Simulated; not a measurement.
# InP: what a guessed cell relaxes into, part 4 of 4

The task: take a trial cell of InP to zero force and stress.

DFT PBE, scalar-relativistic, plane waves, PAW.

### 6 Variant: ecutwfc 36.7 Ry, lower_state_search light

Input file input.yaml:

```yaml
crystal:
  lattice:
    - [3.7120975266, 0.0, 0.0]
    - [0.0, 3.7103954818, 0.0]
    - [0.0, 0.0, 23.8]
  atoms:
    - { symbol: In, position: [0.5, 0.3751, 0.2941176471] }
    - { symbol: P, position: [0.0, 0.8751, 0.2941176471] }
  periodic: [true, true, false]
basis:
  ecutwfc: "36.7 Ry"
kpoints:
  mp_grid: { grid: [14, 16, 1] }
hamiltonian:
  xc: pbe
scf:
  occupations: { method: gaussian, width: 0.1 }
  lower_state_search: light
output:
  forces: true
  eigenvalues: true
  stress: true
```

Run with:

```console
dft run input.yaml --threads 1 --pin off --max-ram 2560MiB --backend cpu --events-out ev --progress --plain --runs-dir out
```

What it wrote (excerpt; [...] marks lines left out):

```text
Warning: RAYON_NUM_THREADS=1 ignored (pool sized by the plan → 1); use --threads N
[...]
Pseudopotentials: kind: paw
Pseudopotential: In, paw, valence charge 13, recommended cutoff 420 eV (normal), In.paw
Pseudopotential: P, paw, valence charge 5, recommended cutoff 420 eV (normal), P.paw
Functional definition: PBE
[...]
Crystal: 2 atoms, lattice volume = 327.806 Å³
[...]
--- 2D stress c σ (N/m, compression-positive) ---
       -0.007132       0.000000       0.000000
        0.000000      -0.000395       0.000000
        0.000000       0.000000       0.000000
  P = ½ c Tr σ = -0.0038 N/m
--- Band table (eV; the first three rows and the last of 72) ---
  k-point 0: bands = ["-19.4331", "-19.2111", "-19.1612", "-19.1332", "-19.1308", "-15.6475", "-7.0839", "-5.9972", "-5.9855", "-4.9617", "-1.0120 (-1.0126°)", "-0.5278", "0.4868"]
[...]
  ° read free of the cell's end (the report's vacuum.weakly_bound_levels)
```

Run time: 27 s. Hardware: 1 thread of Intel Xeon at 2.70GHz, shared host; peak memory 0.77 GiB.

| run | ending | energy change | gap (eV) | force (eV/Å) | cycles | time |
| --- | --- | --- | --- | --- | --- | --- |
| step 5 | converged | 0 | 0.00 | 0.00 | - | 2.5 min |
| variant | converged | -0.9 meV/atom | 0.00 | 0.00 | 7 | 27 s |


### 7 Results

What follows sums up all 4 parts. Changes of volume or cell count from the first structure of part 1.

```
                              quantity                                value
symmetry at the end (tolerance 0.05 Å)          layer group p4/mmm (No. 61)
                          relaxed cell  a = 3.712 Å, b = 3.710 Å, γ = 90.0°
                                  area                         6.89 Å²/atom
    thickness between outermost nuclei                               0.00 Å
     energy over the elements, black P                        +0.41 eV/atom
                       gap on the mesh                         none (metal)
```

What this shows: The symmetry goes from layer group pm2m (No. 27) to layer group p4/mmm (No. 61) (read at 0.05 Å; 0.001 Å gives pmmm (No. 37)), and the area per atom shrinks by 44.1 % from the first guess. With a positive formation energy it can't be a ground state. No finished test with a distortion of lower symmetry is shown, so the end may be a saddle point.
